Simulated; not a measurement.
# MoS2: interstitial F

Aim: put interstitial F into a supercell of MoS2, relax it, and see where its spin, its levels and any extra charge sit.

Computed with an electronic-structure code (DFT PBE, scalar-relativistic, plane waves, PAW, unless a step's input says otherwise).

**1. The structure to begin with**

Symmetry: R3m, No. 160, trigonal system. The conventional cell has a = 3.160 Å, b = 3.160 Å, c = 18.450 Å, α = 90.00°, β = 90.00°, γ = 120.00°. Mo (site symmetry 3m) has 6 S at 2.39 Å as nearest neighbours. Around S (site symmetry 3m) lie 3 Mo at 2.39 Å.

Structure file:

```
Mo S
1.0
     6.32000    0.00000    0.00000
     0.00000   10.94656    0.00000
    -1.58000   -0.91221   12.30000
Mo S
16 32
Direct
  0.00000 0.00000 0.00000
  0.50000 0.00000 0.00000
  0.25000 0.25000 0.00000
  0.37500 0.12500 0.50000
  0.75000 0.25000 0.00000
  0.87500 0.12500 0.50000
  0.50000 0.50000 0.00000
  0.62500 0.37500 0.50000
  0.00000 0.50000 0.00000
  0.12500 0.37500 0.50000
  0.75000 0.75000 0.00000
  0.87500 0.62500 0.50000
  0.25000 0.75000 0.00000
  0.37500 0.62500 0.50000
  0.12500 0.87500 0.50000
  0.62500 0.87500 0.50000
  0.09375 0.03125 0.37500
  0.59375 0.03125 0.37500
  0.34375 0.28125 0.37500
  0.46875 0.15625 0.87500
  0.84375 0.28125 0.37500
  0.96875 0.15625 0.87500
  0.59375 0.53125 0.37500
  0.71875 0.40625 0.87500
  0.09375 0.53125 0.37500
  0.21875 0.40625 0.87500
  0.84375 0.78125 0.37500
  0.96875 0.65625 0.87500
  0.34375 0.78125 0.37500
  0.46875 0.65625 0.87500
  0.21875 0.90625 0.87500
  0.71875 0.90625 0.87500
  0.15637 0.05212 0.62550
  0.65638 0.05212 0.62550
  0.40637 0.30212 0.62550
  0.53138 0.17713 0.12550
  0.90638 0.30212 0.62550
  0.03137 0.17713 0.12550
  0.65638 0.55212 0.62550
  0.78138 0.42712 0.12550
  0.15637 0.55212 0.62550
  0.28137 0.42712 0.12550
  0.90638 0.80212 0.62550
  0.03137 0.67712 0.12550
  0.40637 0.80212 0.62550
  0.53137 0.67712 0.12550
  0.28137 0.92712 0.12550
  0.78137 0.92712 0.12550
```

The runs take a perfect supercell of 48 atoms; the defect goes to fractional position (1.000, 0.167, 0.750).

**2. The perfect supercell**

Input file input.yaml:

```yaml
crystal:
  lattice:
    - [6.32, -1.0e-06, 0.0]
    - [0.0, 10.94656, 0.0]
    - [-1.58, -0.912213, 12.3]
  atoms:
    - { symbol: Mo, position: [0.0, 0.0, 0.0] }
    - { symbol: Mo, position: [0.5, 0.0, 0.0] }
    - { symbol: Mo, position: [0.25, 0.25, 0.0] }
    - { symbol: Mo, position: [0.375, 0.125, 0.5] }
    - { symbol: Mo, position: [0.75, 0.25, 0.0] }
    - { symbol: Mo, position: [0.875, 0.125, 0.5] }
    - { symbol: Mo, position: [0.5, 0.5, 0.0] }
    - { symbol: Mo, position: [0.625, 0.375, 0.5] }
    - { symbol: Mo, position: [0.0, 0.5, 0.0] }
    - { symbol: Mo, position: [0.125, 0.375, 0.5] }
    - { symbol: Mo, position: [0.75, 0.75, 0.0] }
    - { symbol: Mo, position: [0.875, 0.625, 0.5] }
    - { symbol: Mo, position: [0.25, 0.75, 0.0] }
    - { symbol: Mo, position: [0.375, 0.625, 0.5] }
    - { symbol: Mo, position: [0.125, 0.875, 0.5] }
    - { symbol: Mo, position: [0.625, 0.875, 0.5] }
    - { symbol: S, position: [0.09375, 0.03125, 0.375] }
    - { symbol: S, position: [0.59375, 0.03125, 0.375] }
    - { symbol: S, position: [0.34375, 0.28125, 0.375] }
    - { symbol: S, position: [0.46875, 0.15625, 0.875] }
    - { symbol: S, position: [0.84375, 0.28125, 0.375] }
    - { symbol: S, position: [0.96875, 0.15625, 0.875] }
    - { symbol: S, position: [0.59375, 0.53125, 0.375] }
    - { symbol: S, position: [0.71875, 0.40625, 0.875] }
    - { symbol: S, position: [0.09375, 0.53125, 0.375] }
    - { symbol: S, position: [0.21875, 0.40625, 0.875] }
    - { symbol: S, position: [0.84375, 0.78125, 0.375] }
    - { symbol: S, position: [0.96875, 0.65625, 0.875] }
    - { symbol: S, position: [0.34375, 0.78125, 0.375] }
    - { symbol: S, position: [0.46875, 0.65625, 0.875] }
    - { symbol: S, position: [0.21875, 0.90625, 0.875] }
    - { symbol: S, position: [0.71875, 0.90625, 0.875] }
    - { symbol: S, position: [0.156375, 0.052125, 0.6255] }
    - { symbol: S, position: [0.656375, 0.052125, 0.6255] }
    - { symbol: S, position: [0.406375, 0.302125, 0.6255] }
    - { symbol: S, position: [0.531375, 0.177125, 0.1255] }
    - { symbol: S, position: [0.906375, 0.302125, 0.6255] }
    - { symbol: S, position: [0.031375, 0.177125, 0.1255] }
    - { symbol: S, position: [0.656375, 0.552125, 0.6255] }
    - { symbol: S, position: [0.781375, 0.427125, 0.1255] }
    - { symbol: S, position: [0.156375, 0.552125, 0.6255] }
    - { symbol: S, position: [0.281375, 0.427125, 0.1255] }
    - { symbol: S, position: [0.906375, 0.802125, 0.6255] }
    - { symbol: S, position: [0.031375, 0.677125, 0.1255] }
    - { symbol: S, position: [0.406375, 0.802125, 0.6255] }
    - { symbol: S, position: [0.531375, 0.677125, 0.1255] }
    - { symbol: S, position: [0.281375, 0.927125, 0.1255] }
    - { symbol: S, position: [0.781375, 0.927125, 0.1255] }
basis:
  ecutwfc: 420
  fft_grid_basis: typed
kpoints:
  mp_grid: { grid: [2, 1, 1] }
hamiltonian:
  xc: pbe
  pseudopotentials: { kind: paw }
scf:
  occupations: { method: gaussian, width: 0.05 }
output:
  forces: true
  stress: false
  eigenvalues: true
  bader: false
  write_density: true
  volumetric_format: npy
```

Command:

```sh
$ dft run input.yaml --threads 4 --pin off --max-ram 10240MiB --backend cpu --events-out ev --progress --plain --runs-dir out
```

The program printed, shortened:

```text
Warning: RAYON_NUM_THREADS=4 ignored (pool sized by the plan → 4); use --threads N
[...]
Pseudopotentials: kind: paw
Pseudopotential: Mo, paw, valence charge 14, recommended cutoff 420 eV (normal), Mo.paw
Pseudopotential: S, paw, valence charge 6, recommended cutoff 420 eV (normal), S.paw
Functional definition: PBE
[...]
Crystal: 48 atoms, lattice volume = 850.942 Å³
Basis set: ecut = 420 eV, 16681 PW (Γ), exchange–correlation on 90×150×180 points (8 copies of the dense FFT grid, shifted against one another)
Bands: 256, of which v1, the nominal top of the filled ones, is band 208 counted from 1 (207 counted from 0)
Symmetry: 16 space group operations
Space group: R3m (ITA 160), of the structure as read, at distance tolerance 9.5e-5 Å
[...]
SCF iter   7: F=-108203.355732 eV  HF=-108203.355732 eV  |F-HF|=5.08e-8  |Δ(HF+E_count)|=   1.29e-6  Δρ=2.65e-6  dr2=7.66e-8  ethr=2.40e-11  ⟨swp⟩=7.0  Hψ=2273  notcnv=0
[...]
SCF converged after 7 iterations
Free energy (F): -108203.355732 eV
[...]
E sigma→0 (E₀):  -108203.355732 eV
Fermi energy:    11.602097 eV
[...]
--- Forces (eV/Å), atoms counted from 1 ---
  atom   1  Mo    -0.00065695    -0.01464352     0.08754440
  atom   2  Mo    -0.00065695    -0.01464352     0.08754440
  atom   3  Mo    -0.00065695    -0.01464352     0.08754440
  atom   4  Mo    -0.00065695    -0.01464352     0.08754440
  atom   5  Mo    -0.00065695    -0.01464352     0.08754440
  atom   6  Mo    -0.00065695    -0.01464352     0.08754440
  atom   7  Mo    -0.00065695    -0.01464352     0.08754440
  atom   8  Mo    -0.00065695    -0.01464352     0.08754440
[...]
--- Band table (eV) ---
[...]
```

Run time: 5.8 s. Hardware: 4 threads of Arm Neoverse V2, shared host; peak memory 2.2 GiB.

**3. Relaxing the defect cell**


Changes to input.yaml since step 2:

```diff
@@ -11,3 +11,3 @@
     - { symbol: Mo, position: [0.75, 0.25, 0.0] }
-    - { symbol: Mo, position: [0.875, 0.125, 0.5] }
+    - { symbol: Mo, position: [0.8786256612, 0.126009988, 0.5012563323] }
     - { symbol: Mo, position: [0.5, 0.5, 0.0] }
@@ -25,5 +25,5 @@
     - { symbol: S, position: [0.34375, 0.28125, 0.375] }
-    - { symbol: S, position: [0.46875, 0.15625, 0.875] }
+    - { symbol: S, position: [0.4826769412, 0.1610222017, 0.875404286] }
     - { symbol: S, position: [0.84375, 0.28125, 0.375] }
-    - { symbol: S, position: [0.96875, 0.15625, 0.875] }
+    - { symbol: S, position: [0.9771232031, 0.1550538412, 0.8776079212], spin: 0.5 }
     - { symbol: S, position: [0.59375, 0.53125, 0.375] }
@@ -31,3 +31,3 @@
     - { symbol: S, position: [0.09375, 0.53125, 0.375] }
-    - { symbol: S, position: [0.21875, 0.40625, 0.875] }
+    - { symbol: S, position: [0.2191239715, 0.410562793, 0.8715216305] }
     - { symbol: S, position: [0.84375, 0.78125, 0.375] }
@@ -38,7 +38,7 @@
     - { symbol: S, position: [0.71875, 0.90625, 0.875] }
-    - { symbol: S, position: [0.156375, 0.052125, 0.6255] }
-    - { symbol: S, position: [0.656375, 0.052125, 0.6255] }
+    - { symbol: S, position: [0.1537031229, 0.0516632971, 0.6279270179], spin: 0.5 }
+    - { symbol: S, position: [0.655890846, 0.0536525766, 0.6316026103] }
     - { symbol: S, position: [0.406375, 0.302125, 0.6255] }
     - { symbol: S, position: [0.531375, 0.177125, 0.1255] }
-    - { symbol: S, position: [0.906375, 0.302125, 0.6255] }
+    - { symbol: S, position: [0.9013635944, 0.2998247061, 0.6257824523], spin: 0.5 }
     - { symbol: S, position: [0.031375, 0.177125, 0.1255] }
@@ -54,2 +54,5 @@
     - { symbol: S, position: [0.781375, 0.927125, 0.1255] }
+    - { symbol: F, position: [1.0046977009, 0.1639755743, 0.7503359458], spin: 0.5 }
+magnetization:
+  spin_polarized: true
 basis:
@@ -67,5 +70,10 @@
   stress: false
-  eigenvalues: true
+  eigenvalues: false
   bader: false
-  write_density: true
+  write_density: false
   volumetric_format: npy
+  populations: true
+relax:
+  adjacent_minimum: "off"
+  max_steps: 30
+  f_tol: 0.05
```

Command:

```sh
$ dft run input.yaml --threads 4 --pin off --max-ram 10240MiB --backend cpu --events-out ev --progress --plain --runs-dir out
```

The program printed:

```text
settings of this run that can trade accuracy for cost: output.eigenvalues: false. Do not mix this run's numbers with those of runs without the same settings; the input reference describes each key
Warning: RAYON_NUM_THREADS=4 ignored (pool sized by the plan → 4); use --threads N
Engine: dft, aarch64-unknown-linux-gnu
Pseudopotentials: kind: paw
Pseudopotential: Mo, paw, valence charge 14, recommended cutoff 420 eV (normal), Mo.paw
Pseudopotential: S, paw, valence charge 6, recommended cutoff 420 eV (normal), S.paw
Pseudopotential: F, paw, valence charge 7, recommended cutoff 420 eV (normal), F.paw
Functional definition: PBE
  parameter kappa = 0.804
  parameter beta = 0.06672455060314922
  exchange = pbe_x(kappa = kappa, mu = beta*pi^2/3)
  correlation = pbe_c(beta = beta)
Crystal: 49 atoms, lattice volume = 850.942 Å³
Basis set: ecut = 420 eV, 16681 PW (Γ), exchange–correlation on 90×150×180 points (8 copies of the dense FFT grid, shifted against one another)
Bands: 262, of which v1, the nominal top of the filled ones, is band 212 counted from 1 (211 counted from 0)
Symmetry: 1 space group operations
Space group: P1 (ITA 1), of the structure as read, at distance tolerance 9.5e-5 Å
Magnetic group: BNS 1.1 (UNI 1), of the structure as read, at distance tolerance 9.5e-5 Å
k-points: 2
Non-local potential: Mo, projectors of the file, l = 0: 3, l = 1: 2, l = 2: 2, l = 3: 1
Non-local potential: S, projectors of the file, l = 0: 2, l = 1: 2, l = 2: 2
Non-local potential: F, projectors of the file, l = 0: 2, l = 1: 2, l = 2: 1
PAW form: soft (Blöchl's): semilocal exchange-correlation on the pseudo side does not see the compensation charge
PAW one-centre angular grid: Mo, 590 points (default); XC on 64 Gauss nodes
PAW one-centre angular grid: S, 110 points (default); XC on 64 Gauss nodes
PAW one-centre angular grid: F, 110 points (default); XC on 64 Gauss nodes
Initial density: superposition of atomic densities (chi_scale 0.1, normalization cell, long waves kept (reshape's long-wave potential 0.94 eV rms))
Starting moments: Σ|m| = 2 μB on 4 of 49 sites
Initial wavefunctions: pseudopotential atomic-orbital guess
Functional: x = pbe(κ = 0.804, μ = 0.2195149727645171), c = pbe(β = 0.06672455060314922)
SCF iter   1: F=—  HF=-109007.071628 eV  |F-HF|=—  |Δ(HF+E_count)|=         —  Δρ=7.61e-2 (↑7.61e-2 ↓7.00e-2)  dr2=4.03e2  dr2_m=1.97e-1  M=1.013 μB ∫|m|=1.257 μB  β_m=0.30  ethr=3.10e-3  ⟨swp⟩=6.8  Hψ=4121  notcnv=0
Mixer restart at iter 1: flushing history
preconditioner: auto → Resta (q_TF=auto, 2.428 Å⁻¹)  ε∞=7.5  [insulator: Δε(μ)=0.087 eV  Ē_g=8.604 eV  σ=0.050 eV  W_gap=0.78  n_scr=212 (ndim 8)  ℏωp=21.9 eV  f_vac=0.001  D(μ)=7.36/eV (n_scr^D=32)  ε∞_Penn≈7.5]
spin=Collinear: Resta preconditioning applied to the charge; magnetization (m = ρ↑ − ρ↓) channel mixes plain (no charge-response kernel on spin).
SCF iter   2: F=—  HF=-109006.888655 eV  |F-HF|=—  |Δ(HF+E_count)|=   1.83e-1  Δρ=2.72e-2 (↑2.61e-2 ↓2.72e-2)  dr2=3.51e1  dr2_m=1.37e-1  M=0.340 μB ∫|m|=0.651 μB  β_m=0.33  ethr=3.10e-3  ⟨swp⟩=5.0  Hψ=2786  notcnv=0  defer=174
SCF iter   3: F=—  HF=-109004.568128 eV  |F-HF|=—  |Δ(HF+E_count)|=    2.32e0  Δρ=1.66e-2 (↑1.44e-2 ↓1.66e-2)  dr2=9.61e0  dr2_m=1.05e-1  M=0.125 μB ∫|m|=0.453 μB  β_m=0.46  ethr=3.10e-3  ⟨swp⟩=5.0  Hψ=1922  notcnv=0  defer=155
SCF iter   4: F=—  HF=-109006.679905 eV  |F-HF|=—  |Δ(HF+E_count)|=    2.11e0  Δρ=7.04e-3 (↑5.93e-3 ↓7.04e-3)  dr2=1.59e0  dr2_m=2.72e-2  M=0.007 μB ∫|m|=0.223 μB  β_m=0.54  ethr=2.27e-3  ⟨swp⟩=3.2  Hψ=2112  notcnv=0  defer=169
SCF iter   5: F=—  HF=-109007.476490 eV  |F-HF|=—  |Δ(HF+E_count)|=   7.97e-1  Δρ=2.96e-3 (↑2.66e-3 ↓2.96e-3)  dr2=4.58e-1  dr2_m=2.41e-3  M=0.000 μB ∫|m|=0.103 μB  β_m=0.56  ethr=3.75e-4  ⟨swp⟩=3.2  Hψ=1691  notcnv=0  defer=169
SCF iter   6: F=—  HF=-109007.513639 eV  |F-HF|=—  |Δ(HF+E_count)|=   3.71e-2  Δρ=1.51e-3 (↑1.48e-3 ↓1.51e-3)  dr2=1.40e-1  dr2_m=4.92e-4  M=0.000 μB ∫|m|=0.059 μB  β_m=0.57  ethr=1.08e-4  ⟨swp⟩=2.8  Hψ=1606  notcnv=0  defer=169
[... 118 lines left out ...]
    - { symbol: S, position: [0.47217588748020634, 0.1592746098908896, 0.8827960870559317] }
    - { symbol: S, position: [0.8430760141209093, 0.2862095214900673, 0.36643587281351336] }
    - { symbol: S, position: [0.972113715360722, 0.16039517924359603, 0.8841375957281168] }
    - { symbol: S, position: [0.5917582054669402, 0.5347682105798932, 0.3669987944256623] }
    - { symbol: S, position: [0.7216078251945892, 0.40932148733088736, 0.880269179328611] }
    - { symbol: S, position: [0.09490696422403914, 0.5347291763273679, 0.36691937426295523] }
    - { symbol: S, position: [0.22118542811372519, 0.4094264630184855, 0.8801229239485455] }
    - { symbol: S, position: [0.8427532101568126, 0.783605074003122, 0.36543431958395317] }
    - { symbol: S, position: [0.9717945361628517, 0.6613083914502771, 0.881073430068861] }
    - { symbol: S, position: [0.34325038347276804, 0.7835119562845744, 0.3664076216220285] }
    - { symbol: S, position: [0.47137311412454774, 0.6612523140163659, 0.8805557180891075] }
    - { symbol: S, position: [0.22332741229657876, 0.9106914492024265, 0.8845291805945491] }
    - { symbol: S, position: [0.7217333335737586, 0.9107353036926179, 0.8844313913744778] }
    - { symbol: S, position: [0.16050306210425042, 0.057255459791844716, 0.6156775618236122] }
    - { symbol: S, position: [0.6516685776444655, 0.05731829493745753, 0.6156585141166738] }
    - { symbol: S, position: [0.4066727252094735, 0.3038491894003481, 0.6190402946001482] }
    - { symbol: S, position: [0.5357395768419158, 0.18230417046315314, 0.13632593171227242] }
    - { symbol: S, position: [0.906979280375133, 0.3046552790690177, 0.6200084176190237] }
    - { symbol: S, position: [0.03634024714547048, 0.18267879058778913, 0.13693211635191563] }
    - { symbol: S, position: [0.6582400707639939, 0.5563102524936587, 0.621078315646071] }
    - { symbol: S, position: [0.785230339427398, 0.43269875859885265, 0.13443254673819238] }
    - { symbol: S, position: [0.15629927636753121, 0.556226877576547, 0.6210345112100438] }
    - { symbol: S, position: [0.2854675398128556, 0.43263094244980477, 0.13414164157865568] }
    - { symbol: S, position: [0.9066505702019726, 0.8047550191022194, 0.6179098138710161] }
    - { symbol: S, position: [0.03545886438017898, 0.680510125620253, 0.13492287339212305] }
    - { symbol: S, position: [0.4069859073605664, 0.807327763761272, 0.6204460746068888] }
    - { symbol: S, position: [0.5355535960998107, 0.6802052077892897, 0.13507579001397338] }
    - { symbol: S, position: [0.286131696076747, 0.930528675207407, 0.13740215707861062] }
    - { symbol: S, position: [0.7860441521958932, 0.9303407195089016, 0.1371619182782892] }
    - { symbol: F, position: [0.9369511079098031, -0.01635077250330811, 0.7406627572086905] }
--- Löwdin populations: 49 sites ---
  site symbol       q [e]    m [muB]
     0     Mo     13.6688     0.0000
     1     Mo     13.6758    -0.0000
     2     Mo     13.6755    -0.0000
     3     Mo     13.6927    -0.0000
     4     Mo     13.6756     0.0000
     5     Mo     13.6722     0.0000
     6     Mo     13.6748     0.0000
     7     Mo     13.6753    -0.0000
     8     Mo     13.6738    -0.0000
     9     Mo     13.6754     0.0000
    10     Mo     13.6749     0.0000
    11     Mo     13.6855    -0.0000
    12     Mo     13.6750     0.0000
    13     Mo     13.6716     0.0000
    14     Mo     13.6689     0.0000
    15     Mo     13.6690    -0.0000
    16      S      6.0629    -0.0000
    17      S      6.0629     0.0000
    18      S      6.0613     0.0000
    19      S      6.0575    -0.0000
    20      S      6.0537    -0.0000
    21      S      5.9611     0.0000
    22      S      6.0546     0.0000
    23      S      6.0603    -0.0000
    24      S      6.0550     0.0000
    25      S      6.0604     0.0000
    26      S      6.0582     0.0000
    27      S      6.0564     0.0000
    28      S      6.0559     0.0000
    29      S      6.0596    -0.0000
    30      S      5.9634    -0.0000
    31      S      5.9650    -0.0000
    32      S      5.9429    -0.0000
    33      S      5.9416    -0.0000
    34      S      6.0697    -0.0000
    35      S      6.0665     0.0000
    36      S      6.0640    -0.0000
    37      S      6.0579    -0.0000
    38      S      6.0681     0.0000
    39      S      6.0528    -0.0000
    40      S      6.0681    -0.0000
    41      S      6.0489     0.0000
    42      S      5.9377    -0.0000
    43      S      6.0573     0.0000
    44      S      6.0589    -0.0000
    45      S      6.0523     0.0000
    46      S      6.0567     0.0000
    47      S      6.0537     0.0000
    48      F      7.5762    -0.0000
  spilling = 0.007976 (of n_electrons = 423.000000)
settings of this run that can trade accuracy for cost: output.eigenvalues: false. Do not mix this run's numbers with those of runs without the same settings; the input reference describes each key
```

It took 5.5 min on 4 threads of Arm Neoverse V2, shared host; peak memory 3.7 GiB.

| step | energy from step 1 (eV) | largest force component (eV/Å) |
| --- | --- | --- |
| 1 | 0.000 | 3.393 |
| 2 | -1.053 | 1.837 |
| 3 | -1.151 | 1.192 |
| 4 | -1.218 | 0.552 |
| 5 | -1.255 | 0.209 |
| 6 | -1.300 | 0.446 |
| 7 | -1.349 | 0.332 |
| 8 | -1.389 | 0.130 |
| 9 | -1.424 | 0.202 |
| 10 | -1.470 | 0.267 |
| 11 | -1.536 | 0.315 |
| 12 | -1.609 | 0.337 |
| 13 | -1.695 | 0.270 |
| 14 | -1.760 | 0.164 |
| 15 | -1.761 | 0.295 |
| 16 | -1.802 | 0.045 |
| 17 | -1.802 | 0.045 |

[end of part 1 of 3]
